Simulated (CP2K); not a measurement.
The system is Ti.

```
Ti
1.0
     2.84230    0.00000    0.00000
    -0.94743    2.67974    0.00000
    -0.94743   -1.33987    2.32072
Ti
1
Direct
  0.00000 0.00000 0.00000
```

This isn't the form of Ti at room conditions, which is hcp.

Base run:

* Program: CP2K 2026.2
* Functional: BLYP
* Dispersion: D4
* Potentials or basis: GTH_POTENTIALS Ti GTH-BLYP-q12; TZVP-MOLOPT-PBE-GTH basis
* Density cutoff: 6123 eV
* k mesh: 11 × 11 × 11
* Occupations: fermi-dirac, width 0.05 eV
* Spin: no spin polarisation

Its results: band gap on the k mesh none (metal or under the smearing width); pressure -3.6 GPa.

Question: After a change of settings the same cell gave: band gap on the k mesh none (metal or under the smearing width); pressure -0.3 GPa. Which change was it?
A. dispersion from D4 to D3
B. dispersion from D4 to D3(BJ)
C. dispersion from D4 to D2
D. dispersion from D4 to D3(BJ)+ATM

Answer: C.


Not every run made on this cell is shown here.

Cost: 6 timed runs behind this took 78 to 94 s of wall time each (median 79 s), on one thread of Arm Neoverse V1. For example: BLYP+D2 single point, 78 s; BLYP+D3(BJ) single point, 80 s. This isn't a like-for-like benchmark. The hosts were shared, so the times are rough.
